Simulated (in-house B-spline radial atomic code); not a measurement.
# Ti³⁺: a fraction of an electron removed from 3d

The exact energy is linear between whole electron numbers. How far does TPSS stray from that for Ti³⁺, with charge removed from 3d step by step?

Program: in-house B-spline radial atomic code version 1. Level of theory: scalar-relativistic (spin-free one-electron X2C) TPSS, spin-polarised, spherical fractional occupations, Fermi nucleus, basis-set limit. These are calculated values, not measurements, unless marked.

**Experimental background.**

From NIST Atomic Spectra Database: ionisation energy of Ti³⁺ 43.2672 eV.

How close the calculation comes is told below.

## (1) What is computed

```
element       : titanium (Z = 22)
charge        : +3
electrons     : 19
configuration : [Ar] 3d1
Hamiltonian   : scalar-relativistic (X2C)
nucleus       : Fermi, rms radius 3.592 fm
```

Outer shells as boxes (Hund's rule):

[Ar] 3d1
```
[Ar] core
3d [↑ ][  ][  ][  ][  ]
```

Where spins are not typed, each open shell is filled with up spins first.

## (2) The start, at fraction 0

The run's settings:

```ini
Z = 22
electrons = 19.0
configuration = [Ar] 3d1
hamiltonian = x2c
method = tpss,tpss
spin_polarised = True
nucleus = fermi
rms_radius = 3.5921
mass_number = 48
atomic_mass = 47.947940677
speed_of_light = 137.035999084
```

Results of the run (chosen fields of its result record, rounded):

```text
{
  "status": "converged",
  "scf [iteration, energy, orbital gradient]": [
    [1, -851.966890622, 0.0352],
    [2, -851.968465288, 0.000838],
    [3, -851.96846603, 0.000441],
    [4, -851.968466217, 0.00023],
    [5, -851.968466284, 9.85e-06],
    [6, -851.968466284, 7.99e-07],
    [7, -851.968466284, 2.93e-07],
    [8, -851.968466284, 3.07e-08]
  ],
  "energy [hartree]": {"total": -851.968466284, "kinetic": 860.199316489, "nuclear": -2003.2919103, "coulomb": 332.589726627, "xc": -41.4655991007},
  "orbitals [hartree, bohr; first row names the columns]": [
    ["name", "occ", "eps", "<r>", "<r^2>", "<1/r>", "r_max"],
    ["1s up", 1.0, -180.47429, 0.069274, 0.0064667, 22.029, 0.045256],
    ["1s down", 1.0, -180.47457, 0.069274, 0.0064666, 22.029, 0.045256],
    ["2s up", 1.0, -21.067242, 0.32431, 0.12446, 4.5824, 0.2684],
    ["2s down", 1.0, -21.053897, 0.32414, 0.12432, 4.5848, 0.26834],
    ["2p up", 3.0, -17.603529, 0.2899, 0.1037, 4.4507, 0.21928],
    ["2p down", 3.0, -17.592787, 0.28971, 0.10354, 4.4528, 0.21921],
    ["3s up", 1.0, -3.5400577, 0.99198, 1.1303, 1.4176, 0.86355],
    ["3s down", 1.0, -3.4978712, 0.99253, 1.1318, 1.4167, 0.86284],
    ["3p up", 3.0, -2.6364346, 1.0558, 1.3029, 1.2932, 0.89166],
    ["3p down", 3.0, -2.5934542, 1.0576, 1.3081, 1.2913, 0.89116],
    ["3d up", 1.0, -1.2849425, 1.2577, 1.9546, 1.0153, 0.9169]
  ],
  "sum_r [bohr^k]": {"-1": 91.53916, "1": 12.10851, "2": 12.93299}
}
```

It took 0.17 s on 1 thread, shared host.

Meta-GGA runs start from a PBE run whose iterations are not counted.

## (3) 0.04 electron removed from 3d

Changes to the settings of step 2:

```diff
@@ -1,4 +1,4 @@
 Z = 22
-electrons = 19.0
-configuration = [Ar] 3d1
+electrons = 18.96
+configuration = [Ar] 3d0.96
 hamiltonian = x2c
```

Results of the run:

```text
{
  "status": "converged",
  "scf [iteration, energy, orbital gradient]": [
    [1, -851.915020638, 0.0352],
    [2, -851.916596598, 0.00084],
    [3, -851.916597341, 0.000441],
    [4, -851.916597526, 0.000231],
    [5, -851.916597592, 9.91e-06],
    [6, -851.916597592, 8.62e-07],
    [7, -851.916597592, 3.18e-07],
    [8, -851.916597592, 2.67e-08]
  ],
  "energy [hartree]": {"total": -851.916597592, "kinetic": 860.149245892, "nuclear": -2002.68177522, "coulomb": 332.058327462, "xc": -41.4423957274},
  "orbitals [hartree, bohr; first row names the columns]": [
    ["name", "occ", "eps", "<r>"],
    ["1s up", 1.0, -180.50249, 0.069275],
    ["1s down", 1.0, -180.50276, 0.069275],
    ["2s up", 1.0, -21.096667, 0.32431],
    ["2s down", 1.0, -21.083744, 0.32415],
    ["2p up", 3.0, -17.632881, 0.2899],
    ["2p down", 3.0, -17.622479, 0.28971],
    ["3s up", 1.0, -3.5657653, 0.99131],
    ["3s down", 1.0, -3.5250362, 0.99186],
    ["3p up", 3.0, -2.6615281, 1.0547],
    ["3p down", 3.0, -2.620036, 1.0565],
    ["3d up", 0.96, -1.3085178, 1.2527]
  ],
  "sum_r [bohr^k]": {"-1": 91.51143, "1": 12.04503, "2": 12.81593},
  "energy_minus_base [hartree]": 0.0518686918
}
```

Wall time 0.16 s (1 thread, shared host).

energy_minus_base is the energy less that of the reference run.

## (4) 0.17 electron removed from 3d

Changes to the settings of step 3:

```diff
@@ -1,4 +1,4 @@
 Z = 22
-electrons = 18.96
-configuration = [Ar] 3d0.96
+electrons = 18.83
+configuration = [Ar] 3d0.83
 hamiltonian = x2c
```

Results of the run:

```text
{
  "status": "converged",
  "scf [iteration, energy, orbital gradient]": [
    [1, -851.739885119, 0.0352],
    [2, -851.741465617, 0.000859],
    [3, -851.741466368, 0.000441],
    [4, -851.741466549, 0.000231],
    [5, -851.741466613, 1.01e-05],
    [6, -851.741466613, 1.04e-06],
    [7, -851.741466613, 3.61e-07],
    [8, -851.741466613, 1.56e-08]
  ],
  "energy [hartree]": {"total": -851.741466613, "kinetic": 859.980062838, "nuclear": -2000.67195822, "coulomb": 330.316492339, "xc": -41.3660635691},
  "orbitals [hartree, bohr; first row names the columns]": [
    ["name", "occ", "eps", "<r>"],
    ["1s up", 1.0, -180.59542, 0.069275],
    ["1s down", 1.0, -180.59564, 0.069275],
    ["2s up", 1.0, -21.19361, 0.32429],
    ["2s down", 1.0, -21.182121, 0.32415],
    ["2p up", 3.0, -17.729593, 0.28989],
    ["2p down", 3.0, -17.720346, 0.28972],
    ["3s up", 1.0, -3.6501347, 0.98911],
    ["3s down", 1.0, -3.6142762, 0.98964],
    ["3p up", 3.0, -2.7438797, 1.051],
    ["3p down", 3.0, -2.7073555, 1.0526],
    ["3d up", 0.83, -1.3860296, 1.2368]
  ],
  "sum_r [bohr^k]": {"-1": 91.4201, "1": 11.84171, "2": 12.44681},
  "energy_minus_base [hartree]": 0.226999671
}
```

It took 0.16 s on 1 thread, shared host.

## (5) 0.34 electron removed from 3d

Changes to the settings of step 4:

```diff
@@ -1,4 +1,4 @@
 Z = 22
-electrons = 18.83
-configuration = [Ar] 3d0.83
+electrons = 18.66
+configuration = [Ar] 3d0.66
 hamiltonian = x2c
```

Results of the run:

```text
{
  "status": "converged",
  "scf [iteration, energy, orbital gradient]": [
    [1, -851.495499158, 0.0352],
    [2, -851.497086408, 0.000881],
    [3, -851.497087168, 0.000442],
    [4, -851.497087345, 0.000231],
    [5, -851.497087407, 1.03e-05],
    [6, -851.497087407, 1.2e-06],
    [7, -851.497087407, 3.54e-07],
    [8, -851.497087407, 1.76e-08]
  ],
  "energy [hartree]": {"total": -851.497087407, "kinetic": 859.743696027, "nuclear": -1997.9826975, "coulomb": 328.006144412, "xc": -41.2642303465},
  "orbitals [hartree, bohr; first row names the columns]": [
    ["name", "occ", "eps", "<r>"],
    ["1s up", 1.0, -180.7198, 0.069276],
    ["1s down", 1.0, -180.71997, 0.069276],
    ["2s up", 1.0, -21.323354, 0.32428],
    ["2s down", 1.0, -21.313881, 0.32416],
    ["2p up", 3.0, -17.859047, 0.28987],
    ["2p down", 3.0, -17.851423, 0.28974],
    ["3s up", 1.0, -3.7622932, 0.98617],
    ["3s down", 1.0, -3.7331115, 0.98666],
    ["3p up", 3.0, -2.8533526, 1.046],
    ["3p down", 3.0, -2.8236274, 1.0474],
    ["3d up", 0.66, -1.4893919, 1.2171]
  ],
  "sum_r [bohr^k]": {"-1": 91.29789, "1": 11.58231, "2": 11.98825},
  "energy_minus_base [hartree]": 0.471378877
}
```

Run time: 0.16 s. Hardware: 1 thread, shared host.

## (6) 0.5 electron removed from 3d

Changes to the settings of step 5:

```diff
@@ -1,4 +1,4 @@
 Z = 22
-electrons = 18.66
-configuration = [Ar] 3d0.66
+electrons = 18.5
+configuration = [Ar] 3d0.5
 hamiltonian = x2c
```

Results of the run:

```text
{
  "status": "converged",
  "scf [iteration, energy, orbital gradient]": [
    [1, -851.24927216, 0.0352],
    [2, -851.250866694, 0.000897],
    [3, -851.250867456, 0.00045],
    [4, -851.250867631, 0.000231],
    [5, -851.250867691, 1.04e-05],
    [6, -851.250867691, 1.27e-06],
    [7, -851.250867692, 3.23e-07],
    [8, -851.250867692, 1.84e-08]
  ],
  "energy [hartree]": {"total": -851.250867691, "kinetic": 859.505257583, "nuclear": -1995.38970592, "coulomb": 325.800034156, "xc": -41.1664535082},
  "orbitals [hartree, bohr; first row names the columns]": [
    ["name", "occ", "eps", "<r>"],
    ["1s up", 1.0, -180.83977, 0.069276],
    ["1s down", 1.0, -180.8399, 0.069276],
    ["2s up", 1.0, -21.448465, 0.32426],
    ["2s down", 1.0, -21.44104, 0.32416],
    ["2p up", 3.0, -17.983901, 0.28986],
    ["2p down", 3.0, -17.977927, 0.28975],
    ["3s up", 1.0, -3.8696682, 0.98336],
    ["3s down", 1.0, -3.8470863, 0.98378],
    ["3p up", 3.0, -2.958155, 1.0414],
    ["3p down", 3.0, -2.9351441, 1.0425],
    ["3d up", 0.5, -1.5886684, 1.1996]
  ],
  "sum_r [bohr^k]": {"-1": 91.18005, "1": 11.34442, "2": 11.57921},
  "energy_minus_base [hartree]": 0.717598593
}
```

Wall time 0.16 s (1 thread, shared host).

## (7) 0.55 electron removed from 3d

Changes to the settings of step 6:

```diff
@@ -1,4 +1,4 @@
 Z = 22
-electrons = 18.5
-configuration = [Ar] 3d0.5
+electrons = 18.45
+configuration = [Ar] 3d0.45
 hamiltonian = x2c
```

Results of the run:

```text
{
  "status": "converged",
  "scf [iteration, energy, orbital gradient]": [
    [1, -851.169051852, 0.0352],
    [2, -851.17064887, 0.000901],
    [3, -851.170649631, 0.000453],
    [4, -851.170649805, 0.000231],
    [5, -851.170649865, 1.04e-05],
    [6, -851.170649865, 1.28e-06],
    [7, -851.170649865, 3.14e-07],
    [8, -851.170649865, 1.81e-08]
  ],
  "energy [hartree]": {"total": -851.170649865, "kinetic": 859.427518527, "nuclear": -1994.56727295, "coulomb": 325.104642454, "xc": -41.1355378989},
  "orbitals [hartree, bohr; first row names the columns]": [
    ["name", "occ", "eps", "<r>"],
    ["1s up", 1.0, -180.87783, 0.069276],
    ["1s down", 1.0, -180.87794, 0.069276],
    ["2s up", 1.0, -21.488146, 0.32425],
    ["2s down", 1.0, -21.481392, 0.32416],
    ["2p up", 3.0, -18.023506, 0.28985],
    ["2p down", 3.0, -18.018072, 0.28975],
    ["3s up", 1.0, -3.9035715, 0.98247],
    ["3s down", 1.0, -3.8831145, 0.98286],
    ["3p up", 3.0, -2.9912458, 1.04],
    ["3p down", 3.0, -2.9703965, 1.0409],
    ["3d up", 0.45, -1.6200766, 1.1943]
  ],
  "sum_r [bohr^k]": {"-1": 91.14268, "1": 11.27125, "2": 11.45551},
  "energy_minus_base [hartree]": 0.797816419
}
```

Wall time 0.16 s (1 thread, shared host).

## (8) 0.66 electron removed from 3d

Changes to the settings of step 7:

```diff
@@ -1,4 +1,4 @@
 Z = 22
-electrons = 18.45
-configuration = [Ar] 3d0.45
+electrons = 18.34
+configuration = [Ar] 3d0.34
 hamiltonian = x2c
```

Results of the run:

```text
{
  "status": "converged",
  "scf [iteration, energy, orbital gradient]": [
    [1, -850.987010609, 0.0352],
    [2, -850.988613494, 0.000909],
    [3, -850.988614249, 0.000457],
    [4, -850.988614422, 0.000234],
    [5, -850.988614481, 1.04e-05],
    [6, -850.988614482, 1.27e-06],
    [7, -850.988614482, 2.92e-07],
    [8, -850.988614482, 1.69e-08]
  ],
  "energy [hartree]": {"total": -850.988614482, "kinetic": 859.251017903, "nuclear": -1992.7378528, "coulomb": 323.565173627, "xc": -41.0669532114},
  "orbitals [hartree, bohr; first row names the columns]": [
    ["name", "occ", "eps", "<r>"],
    ["1s up", 1.0, -180.96251, 0.069277],
    ["1s down", 1.0, -180.96259, 0.069277],
    ["2s up", 1.0, -21.576408, 0.32423],
    ["2s down", 1.0, -21.571185, 0.32417],
    ["2p up", 3.0, -18.111606, 0.28984],
    ["2p down", 3.0, -18.107405, 0.28976],
    ["3s up", 1.0, -3.9787272, 0.98051],
    ["3s down", 1.0, -3.9630495, 0.98082],
    ["3p up", 3.0, -3.0645999, 1.0368],
    ["3p down", 3.0, -3.0486132, 1.0375],
    ["3d up", 0.34, -1.6898018, 1.183]
  ],
  "sum_r [bohr^k]": {"-1": 91.05955, "1": 11.11215, "2": 11.18986},
  "energy_minus_base [hartree]": 0.979851802
}
```

Run time: 0.16 s. Hardware: 1 thread, shared host.

## (9) 0.77 electron removed from 3d

Changes to the settings of step 8:

```diff
@@ -1,4 +1,4 @@
 Z = 22
-electrons = 18.34
-configuration = [Ar] 3d0.34
+electrons = 18.23
+configuration = [Ar] 3d0.23
 hamiltonian = x2c
```

Results of the run:

```text
{
  "status": "converged",
  "scf [iteration, energy, orbital gradient]": [
    [1, -850.797252344, 0.0352],
    [2, -850.798861741, 0.000914],
    [3, -850.798862486, 0.000461],
    [4, -850.798862658, 0.000236],
    [5, -850.798862717, 1.04e-05],
    [6, -850.798862717, 1.24e-06],
    [7, -850.798862717, 2.7e-07],
    [8, -850.798862717, 1.53e-08]
  ],
  "energy [hartree]": {"total": -850.798862717, "kinetic": 859.066912065, "nuclear": -1990.88110826, "coulomb": 322.012956187, "xc": -40.9976227102},
  "orbitals [hartree, bohr; first row names the columns]": [
    ["name", "occ", "eps", "<r>"],
    ["1s up", 1.0, -181.04847, 0.069277],
    ["1s down", 1.0, -181.04852, 0.069277],
    ["2s up", 1.0, -21.665976, 0.32421],
    ["2s down", 1.0, -21.66236, 0.32417],
    ["2p up", 3.0, -18.201024, 0.28982],
    ["2p down", 3.0, -18.198115, 0.28977],
    ["3s up", 1.0, -4.0546471, 0.97852],
    ["3s down", 1.0, -4.0438921, 0.97875],
    ["3p up", 3.0, -3.1386987, 1.0336],
    ["3p down", 3.0, -3.1277241, 1.0341],
    ["3d up", 0.23, -1.7603692, 1.172]
  ],
  "sum_r [bohr^k]": {"-1": 90.97517, "1": 10.95553, "2": 10.93265},
  "energy_minus_base [hartree]": 1.16960357
}
```

Wall time 0.16 s (1 thread, shared host).

## (10) 0.92 electron removed from 3d

Changes to the settings of step 9:

```diff
@@ -1,4 +1,4 @@
 Z = 22
-electrons = 18.23
-configuration = [Ar] 3d0.23
+electrons = 18.08
+configuration = [Ar] 3d0.08
 hamiltonian = x2c
```

Results of the run:

```text
{
  "status": "converged",
  "scf [iteration, energy, orbital gradient]": [
    [1, -850.525889775, 0.0352],
    [2, -850.52750937, 0.000919],
    [3, -850.527510096, 0.000465],
    [4, -850.527510267, 0.000238],
    [5, -850.527510325, 1.03e-05],
    [6, -850.527510325, 1.15e-06],
    [7, -850.527510325, 2.49e-07],
    [8, -850.527510325, 1.36e-08]
  ],
  "energy [hartree]": {"total": -850.527510325, "kinetic": 858.803441077, "nuclear": -1988.30571246, "coulomb": 319.876724853, "xc": -40.9019637912},
  "orbitals [hartree, bohr; first row names the columns]": [
    ["name", "occ", "eps", "<r>"],
    ["1s up", 1.0, -181.16773, 0.069278],
    ["1s down", 1.0, -181.16775, 0.069278],
    ["2s up", 1.0, -21.790183, 0.32419],
    ["2s down", 1.0, -21.788884, 0.32417],
    ["2p up", 3.0, -18.325044, 0.2898],
    ["2p down", 3.0, -18.324, 0.28978],
    ["3s up", 1.0, -4.1593699, 0.97579],
    ["3s down", 1.0, -4.1555582, 0.97588],
    ["3p up", 3.0, -3.2409056, 1.0292],
    ["3p down", 3.0, -3.2370111, 1.0294],
    ["3d up", 0.08, -1.8579103, 1.1576]
  ],
  "sum_r [bohr^k]": {"-1": 90.85814, "1": 10.74575, "2": 10.5946},
  "energy_minus_base [hartree]": 1.44095596
}
```

Run time: 0.16 s. Hardware: 1 thread, shared host.

## (11) 1 electron removed from 3d

Changes to the settings of step 10:

```diff
@@ -1,4 +1,4 @@
 Z = 22
-electrons = 18.08
-configuration = [Ar] 3d0.08
+electrons = 18.0
+configuration = [Ne] 3s2 3p6
 hamiltonian = x2c
```

Results of the run:

```text
{
  "status": "converged",
  "scf [iteration, energy, orbital gradient]": [
    [1, -850.375148599, 0.0353],
    [2, -850.37677441, 0.00092],
    [3, -850.376775125, 0.000467],
    [4, -850.376775294, 0.000239],
    [5, -850.376775353, 1.03e-05],
    [6, -850.376775353, 1.09e-06],
    [7, -850.376775353, 2.42e-07],
    [8, -850.376775353, 1.29e-08]
  ],
  "energy [hartree]": {"total": -850.376775353, "kinetic": 858.656996485, "nuclear": -1986.91188433, "coulomb": 318.728567584, "xc": -40.8504550957},
  "orbitals [hartree, bohr; up spins, the down spins are equal]": [
    ["name", "occ", "eps", "<r>"],
    ["1s up", 1.0, -181.23228, 0.069278],
    ["2s up", 1.0, -21.857386, 0.32417],
    ["2p up", 3.0, -18.392158, 0.28978],
    ["3s up", 1.0, -4.2157716, 0.97433],
    ["3p up", 3.0, -3.2959491, 1.0269]
  ],
  "sum_r [bohr^k]": {"-1": 90.7948, "1": 10.63558, "2": 10.41993},
  "energy_minus_base [hartree]": 1.59169093
}
```

It took 0.13 s on 1 thread, shared host.

## (12) Energy against the fraction

| fraction | energy change (eV) | less the straight line (eV) | level 3d up (eV) | sum of <r²> (bohr²) |
| --- | --- | --- | --- | --- |
| 0 | 0.0000 | 0.0000 | -34.965 | 12.933 |
| 0.04 | 1.4114 | -0.3211 | -35.607 | 12.816 |
| 0.17 | 6.1770 | -1.1861 | -37.716 | 12.447 |
| 0.34 | 12.8269 | -1.8992 | -40.528 | 11.988 |
| 0.5 | 19.5269 | -2.1292 | -43.230 | 11.579 |
| 0.55 | 21.7097 | -2.1120 | -44.085 | 11.456 |
| 0.66 | 26.6631 | -1.9229 | -45.982 | 11.190 |
| 0.77 | 31.8265 | -1.5238 | -47.902 | 10.933 |
| 0.92 | 39.2104 | -0.6367 | -50.556 | 10.595 |
| 1 | 43.3121 | 0.0000 | empty | 10.420 |

**Reading.** From fraction 0 to 1 the energy changes by 43.312 eV. It sags under the straight line by up to 2.13 eV (at 0.5); exact theory is straight between whole electron numbers, so this convex bend is an error (delocalisation) that favours fractional charges. Slater's transition state, the slope from the orbital energy at fraction 0.5 (Janak's theorem), gives 43.230 eV for the whole step. The tabulated ionisation energy is 43.2672 ± 0.00019 eV (measured; NIST Atomic Spectra Database), so the whole step is off by +0.04 eV, and minus the highest level at fraction 0 (34.965 eV) by -8.30 eV. Open shells are averaged (over orientations, and over spins where the run is restricted), while tables refer to the lowest levels.
